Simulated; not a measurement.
**AlClFHOSi: one molecule under many settings**

Aim: run AlClFHOSi under a spread of inputs, and see what each costs and gives.

Computed with an electronic-structure code, Gaussian basis. Level: the settings change from run to run.

## Step 1: The geometry

The geometry comes from an earlier relaxation with PBE0-D4 in a triple-zeta def2 set; it is a stationary point.

SMILES `F[Si]1(Cl)[O][AlH]1`, 6 atoms, charge 0, spin multiplicity 1.

Atoms are counted from 1 here; the program's logs count them from 0.

Bond lengths: F1–Si2 1.589 Å, Si2–Cl3 2.042 Å, Si2–O4 1.654 Å, Si2–Al5 2.262 Å, O4–Al5 1.750 Å, Al5–H6 1.574 Å. Angles: F1–Si2–Cl3 104.5°, F1–Si2–O4 112.9°, F1–Si2–Al5 126.7°, Cl3–Si2–O4 114.1°, Cl3–Si2–Al5 128.7°, O4–Si2–Al5 50.2°, Si2–O4–Al5 83.2°, Si2–Al5–O4 46.6°, Si2–Al5–H6 179.1°, O4–Al5–H6 132.5°.

## Step 2: BLYP/aug-cc-pVDZ

Options: charge -1, multiplicity 2, restricted open-shell orbitals, atoms shaken by 0.08 Å.

in.yaml reads:

```yaml
crystal:
  periodic: [false, false, false]
  atoms:
    - {symbol: F, position_ang: [-0.658521, -2.017635, -0.072039]}
    - {symbol: Si, position_ang: [0.239793, -0.778915, 0.098301]}
    - {symbol: Cl, position_ang: [2.087019, -1.552817, -0.394853]}
    - {symbol: O, position_ang: [-0.276115, 0.393830, -1.054702]}
    - {symbol: Al, position_ang: [-0.218800, 1.284736, 0.454222]}
    - {symbol: H, position_ang: [-0.925165, 2.706272, 0.817737]}
basis:
  gaussian: {orbitals: aug-cc-pVDZ}
total_charge: -1
magnetization: {spin_polarized: false, initial_magnetization: 1}
hamiltonian: {xc: {name: BLYP}}
output: {forces: true}
```

Launch:

```console
$ dft run in.yaml --threads 2 --pin off --events-out ev --progress --plain --max-ram 4352MiB
```

The log of the run:

```text
Functional definition: BLYP
  name "BLYP"
  cite "Becke, Phys. Rev. A 38, 3098 (1988) doi:10.1103/PhysRevA.38.3098"
  cite "Lee, Yang & Parr, Phys. Rev. B 37, 785 (1988) doi:10.1103/PhysRevB.37.785"
  parameter beta = 0.0042
  parameter a = 0.04918
  parameter b = 0.132
  parameter c = 0.2533
  parameter d = 0.349
  exchange = b88_x(beta = beta)
  correlation = lyp_c(a = a, b = b, c = c, d = d)
1385 factors; their error is unknown
mean field evaluation 1: about -31775.5304 eV, gradient 5.0e1 eV
mean field evaluation 2: about -31667.9084 eV, gradient 1.9e2 eV
mean field evaluation 4: about -31780.5860 eV, gradient 1.5e1 eV
mean field evaluation 8: about -31781.4832 eV, gradient 2.2e-1 eV
mean field evaluation 16: about -31781.4162 eV, gradient 2.3e-3 eV
mean field evaluation 32: about -31779.8255 eV, gradient 7.8e0 eV
mean field evaluation 64: about -31774.6779 eV, gradient 4.9e1 eV
mean field -31781.41621065 eV, -1167.9455035237 hartree, gradient 2.6e-5 eV, S^2 0.750000; 12 other end points of the search recorded, 0 dependent functions left out
the calculation of the forces begins
reference -31781.41657123 eV, -1167.9455167747 hartree; 32, 31 occupied and 104, 105 virtual orbitals, 1385 factors
Total energy: -31781.41657123 eV, -1167.9455167747 hartree
Atom 0 at    -0.658521    -2.017635    -0.072039 Å, force    -3.179200    -4.617698    -0.628098 eV/Å
Atom 1 at     0.239793    -0.778915     0.098301 Å, force     1.687175     2.386500     0.570077 eV/Å
Atom 2 at     2.087019    -1.552817    -0.394853 Å, force     1.691546    -0.726427    -0.420077 eV/Å
Atom 3 at    -0.276115     0.393830    -1.054702 Å, force    -0.072033    -0.804489    -1.263788 eV/Å
Atom 4 at    -0.218800     1.284736     0.454222 Å, force     0.253605     4.107137     1.692427 eV/Å
Atom 5 at    -0.925165     2.706272     0.817737 Å, force    -0.381093    -0.345024     0.049460 eV/Å
Dipole moment:     0.126207    -0.967279    -0.125568 e Å
```

Wall time 10 s (2 threads of Intel Xeon Platinum 8488C, shared host); peak memory 0.32 GiB.

Largest force 5.641 eV/Å.

## Step 3: revPBE/6-31++G**

Options: density fitting with def2-universal-jkfit, a grid of angular degree 23, high accuracy.

in.yaml reads:

```yaml
crystal:
  periodic: [false, false, false]
  atoms:
    - {symbol: F, position_ang: [-0.723948, -2.111530, -0.053089]}
    - {symbol: Si, position_ang: [0.215531, -0.832934, 0.037837]}
    - {symbol: Cl, position_ang: [2.095844, -1.553647, -0.302271]}
    - {symbol: O, position_ang: [-0.241831, 0.376451, -0.994089]}
    - {symbol: Al, position_ang: [-0.426530, 1.288618, 0.487898]}
    - {symbol: H, position_ang: [-0.877067, 2.769042, 0.777515]}
basis:
  gaussian: {orbitals: "6-31++G**", fitting: {mean_field: def2-universal-jkfit}, final_grid: {core_spheres: 8, valence_spheres: 7, degree: 23}}
hamiltonian: {xc: {name: revPBE}}
accuracy: high
```

Same command.

The log of the run:

```text
Functional definition: revPBE
  name "revPBE"
  cite "Zhang & Yang, Phys. Rev. Lett. 80, 890 (1998) doi:10.1103/PhysRevLett.80.890"
  cite "Perdew, Burke & Ernzerhof, Phys. Rev. Lett. 77, 3865 (1996) doi:10.1103/PhysRevLett.77.3865"
  parameter kappa = 1.245
  parameter beta = 0.06672455060314922
  exchange = pbe_x(kappa = kappa, mu = beta*pi^2/3)
  correlation = pbe_c(beta = beta)
556 factors; integrals over basis functions are off by at most 3.5e-1 eV
mean field evaluation 1: about -31761.8301 eV, gradient 7.7e1 eV
mean field evaluation 2: about -31602.1986 eV, gradient 2.1e2 eV
mean field evaluation 4: about -31770.6622 eV, gradient 3.7e1 eV
mean field evaluation 8: about -31772.9851 eV, gradient 3.7e-1 eV
mean field evaluation 16: about -31772.9852 eV, gradient 5.2e-5 eV
mean field -31772.98518707 eV, -1167.6356691218 hartree, gradient 5.6e-8 eV, S^2 0.000000; 0 other end points of the search recorded, 0 dependent functions left out
reference -31772.98519412 eV, -1167.6356693810 hartree; 31, 31 occupied and 82, 82 virtual orbitals, 556 factors
Total energy: -31772.98519412 eV, -1167.6356693810 hartree
```

Run time: 0.65 s. Hardware: 2 threads of Intel Xeon Platinum 8488C, shared host.

## Step 4: B97/pcseg-2

This run has multiplicity 3.

Edit in.yaml of step 3 so:

```diff
@@ -10,4 +10,5 @@
 basis:
-  gaussian: {orbitals: "6-31++G**", fitting: {mean_field: def2-universal-jkfit}, final_grid: {core_spheres: 8, valence_spheres: 7, degree: 23}}
-hamiltonian: {xc: {name: revPBE}}
-accuracy: high
+  gaussian: {orbitals: pcseg-2}
+magnetization: {spin_polarized: true, initial_magnetization: 2}
+hamiltonian: {xc: {name: B97}}
+output: {forces: true}
```

The command is unchanged.

The log of the run:

```text
Functional definition: B97
  name "B97"
  cite "Becke, J. Chem. Phys. 107, 8554 (1997) doi:10.1063/1.475007"
  parameter cx = 0.1943
  parameter cx0 = 0.8094
  parameter cx1 = 0.5073
  parameter cx2 = 0.7481
  parameter css0 = 0.1737
  parameter css1 = 2.3487
  parameter css2 = -2.4868
  parameter cos0 = 0.9454
  parameter cos1 = 0.7471
  parameter cos2 = -4.5961
  exchange = spin_sum(e_x_unif_s*poly(b97_u_x, cx0, cx1, cx2)) + cx*exact_x
  correlation = spin_sum(e_c_pw_same_spin*poly(b97_u_same, css0, css1, css2))
      + integral(e_c_pw_opposite_spin*poly(b97_u_opposite, cos0, cos1, cos2))
1180 factors; their error is unknown
mean field evaluation 1: about -31767.9285 eV, gradient 4.9e1 eV
mean field evaluation 2: about -31697.5139 eV, gradient 1.2e2 eV
mean field evaluation 4: about -31775.7516 eV, gradient 1.4e1 eV
mean field evaluation 8: about -31776.3449 eV, gradient 1.5e-1 eV
mean field evaluation 16: about -31776.4605 eV, gradient 4.0e-2 eV
mean field evaluation 32: about -31776.4610 eV, gradient 8.4e-5 eV
mean field evaluation 64: about -31776.4325 eV, gradient 3.2e-1 eV
mean field -31776.46095239 eV, -1167.7634011414 hartree, gradient 4.3e-7 eV, S^2 2.004739; 3 other end points of the search recorded, 0 dependent functions left out
the calculation of the forces begins
reference -31776.46100377 eV, -1167.7634030296 hartree; 32, 30 occupied and 144, 146 virtual orbitals, 1180 factors
Total energy: -31776.46100377 eV, -1167.7634030296 hartree
Atom 0 at    -0.723948    -2.111530    -0.053089 Å, force     0.116460     0.167631     0.361599 eV/Å
Atom 1 at     0.215531    -0.832934     0.037837 Å, force     0.330939    -1.143107    -1.896251 eV/Å
Atom 2 at     2.095844    -1.553647    -0.302271 Å, force    -0.036374    -0.015790     0.229092 eV/Å
Atom 3 at    -0.241831     0.376451    -0.994089 Å, force     0.474786    -1.230588     0.324159 eV/Å
Atom 4 at    -0.426530     1.288618     0.487898 Å, force    -1.195405     2.402665     0.737599 eV/Å
Atom 5 at    -0.877067     2.769042     0.777515 Å, force     0.309593    -0.180811     0.243802 eV/Å
Dipole moment:     0.165497     0.014869     0.326340 e Å
```

Run time: 51 s. Hardware: 2 threads of Intel Xeon Platinum 8488C, shared host; peak memory 0.96 GiB.

Largest force 2.783 eV/Å, dipole 1.76 D, ⟨S²⟩ 2.005.

## Step 5: CAM-B3LYP/aug-cc-pVTZ

Set apart from the defaults: charge +1, multiplicity 2, atoms shaken by 0.03 Å, D3(BJ) with three-body dispersion, the search for lower states set to full.

in.yaml reads:

```yaml
crystal:
  periodic: [false, false, false]
  atoms:
    - {symbol: F, position_ang: [-0.747450, -2.097929, -0.026541]}
    - {symbol: Si, position_ang: [0.192176, -0.852569, 0.030427]}
    - {symbol: Cl, position_ang: [2.101518, -1.518917, -0.273303]}
    - {symbol: O, position_ang: [-0.244080, 0.378045, -0.944367]}
    - {symbol: Al, position_ang: [-0.432526, 1.244913, 0.494026]}
    - {symbol: H, position_ang: [-0.857407, 2.732866, 0.715875]}
basis:
  gaussian: {orbitals: aug-cc-pVTZ}
total_charge: 1
magnetization: {spin_polarized: true, initial_magnetization: 1}
hamiltonian: {xc: {name: CAM-B3LYP}, dispersion: d3bjatm}
scf: {lower_state_search: full}
```

The command is unchanged.

The log of the run:

```text
Functional definition: CAM-B3LYP
  name "CAM-B3LYP"
  cite "Yanai, Tew & Handy, Chem. Phys. Lett. 393, 51 (2004) doi:10.1016/j.cplett.2004.06.011"
  cite "Iikura, Tsuneda, Yanai & Hirao, J. Chem. Phys. 115, 3540 (2001) doi:10.1063/1.1383587"
  cite "Becke, Phys. Rev. A 38, 3098 (1988) doi:10.1103/PhysRevA.38.3098"
  cite "Lee, Yang & Parr, Phys. Rev. B 37, 785 (1988) doi:10.1103/PhysRevB.37.785"
  cite "Vosko, Wilk & Nusair, Can. J. Phys. 58, 1200 (1980) doi:10.1139/p80-159"
  parameter alpha = 0.19
  parameter beta = 0.46
  parameter omega = 0.33/bohr
  parameter ac = 0.81
  # Exact exchange under (alpha + beta erf(omega r))/r, Becke's under what is left of 1/r.
  exchange = (1 - alpha - beta)*b88_x + beta*b88_x_sr(omega) + alpha*exact_x + beta*exact_x_lr(omega)
  correlation = (1 - ac)*vwn5_c + ac*lyp_c
1552 factors; their error is unknown
449 factors; integrals over basis functions are off by at most 3.7e-5 eV
mean field evaluation 1: about -31758.1450 eV, gradient 7.2e1 eV
mean field evaluation 2: about -31694.9086 eV, gradient 1.4e2 eV
mean field evaluation 4: about -31774.2401 eV, gradient 1.6e1 eV
mean field evaluation 8: about -31774.9260 eV, gradient 3.7e-1 eV
mean field evaluation 16: about -31774.9801 eV, gradient 1.6e-3 eV
mean field evaluation 32: about -31758.6768 eV, gradient 5.1e1 eV
mean field evaluation 64: about -31774.9801 eV, gradient 5.3e-4 eV
mean field evaluation 96: about -31740.3397 eV, gradient 9.5e1 eV
mean field -31774.98011446 eV, -1167.7089813515 hartree, gradient 6.4e-5 eV, S^2 0.754886; 3 other end points of the search recorded, 0 dependent functions left out
reference -31774.98025805 eV, -1167.7089866283 hartree; 31, 30 occupied and 234, 235 virtual orbitals, 1552 factors
Total energy: -31775.11881536 eV, -1167.7140785153 hartree
```

Run time: 45 s. Hardware: 2 threads of Intel Xeon Platinum 8488C, shared host; peak memory 1.7 GiB.

⟨S²⟩ 0.755.

## Step 6: wB97X-V/def2-SVP

in.yaml reads:

```yaml
crystal:
  periodic: [false, false, false]
  atoms:
    - {symbol: F, position_ang: [-0.723948, -2.111530, -0.053089]}
    - {symbol: Si, position_ang: [0.215531, -0.832934, 0.037837]}
    - {symbol: Cl, position_ang: [2.095844, -1.553647, -0.302271]}
    - {symbol: O, position_ang: [-0.241831, 0.376451, -0.994089]}
    - {symbol: Al, position_ang: [-0.426530, 1.288618, 0.487898]}
    - {symbol: H, position_ang: [-0.877067, 2.769042, 0.777515]}
basis:
  gaussian: {orbitals: def2-SVP}
hamiltonian: {xc: {name: wB97X-V}}
output: {forces: true}
```

Launched as before.

The log of the run:

```text
Functional definition: wB97X-V
  name "wB97X-V"
  cite "Mardirossian & Head-Gordon, Phys. Chem. Chem. Phys. 16, 9904 (2014) doi:10.1039/C3CP54374A"
  cite "Becke, J. Chem. Phys. 107, 8554 (1997) doi:10.1063/1.475007"
  cite "Vydrov & Van Voorhis, J. Chem. Phys. 133, 244103 (2010) doi:10.1063/1.3521275"
  parameter omega = 0.3/bohr
  parameter cx = 0.167
  parameter cx1 = 0.603
  parameter cx2 = 1.194
  parameter css0 = 0.556
  parameter css1 = -0.257
  parameter cos0 = 1.219
  parameter cos1 = -1.850
  parameter b = 6.0
  parameter c = 0.01
  exchange = spin_sum(e_x_unif_sr(omega)*poly(b97_u_x, 1 - cx, cx1, cx2)) + cx*exact_x_sr(omega) + exact_x_lr(omega)
  correlation = spin_sum(e_c_pw_same_spin*poly(b97_u_same, css0, css1))
      + integral(e_c_pw_opposite_spin*poly(b97_u_opposite, cos0, cos1)) + vv10(b, c)
787 factors; integrals over basis functions are off by at most 1.0e-3 eV
233 factors; integrals over basis functions are off by at most 8.5e-6 eV
mean field evaluation 1: about -31756.2242 eV, gradient 5.8e1 eV
mean field evaluation 2: about -31750.4458 eV, gradient 8.3e1 eV
mean field evaluation 4: about -31762.7612 eV, gradient 3.9e0 eV
mean field evaluation 8: about -31762.8250 eV, gradient 2.3e-1 eV
mean field evaluation 16: about -31762.8254 eV, gradient 1.5e-4 eV
mean field -31762.82538058 eV, -1167.2623031200 hartree, gradient 5.4e-5 eV, S^2 0.000000; 0 other end points of the search recorded, 0 dependent functions left out
the calculation of the forces begins
reference -31762.82537881 eV, -1167.2623030548 hartree; 31, 31 occupied and 56, 56 virtual orbitals, 787 factors
Total energy: -31762.82537881 eV, -1167.2623030548 hartree
Atom 0 at    -0.723948    -2.111530    -0.053089 Å, force    -0.644942    -0.872249    -0.029772 eV/Å
Atom 1 at     0.215531    -0.832934     0.037837 Å, force     0.596624     0.425782     0.527175 eV/Å
Atom 2 at     2.095844    -1.553647    -0.302271 Å, force     0.219780    -0.063664    -0.026601 eV/Å
Atom 3 at    -0.241831     0.376451    -0.994089 Å, force    -0.144246     0.341338    -0.793542 eV/Å
Atom 4 at    -0.426530     1.288618     0.487898 Å, force    -0.038743     0.203920     0.300938 eV/Å
Atom 5 at    -0.877067     2.769042     0.777515 Å, force     0.011526    -0.035126     0.021802 eV/Å
Dipole moment:    -0.147409     0.575680     0.416373 e Å
```

It took 4.4 s on 2 threads of Intel Xeon Platinum 8488C, shared host; peak memory 0.26 GiB.

Largest force 1.085 eV/Å, dipole 3.49 D.

[end of part 1 of 2]
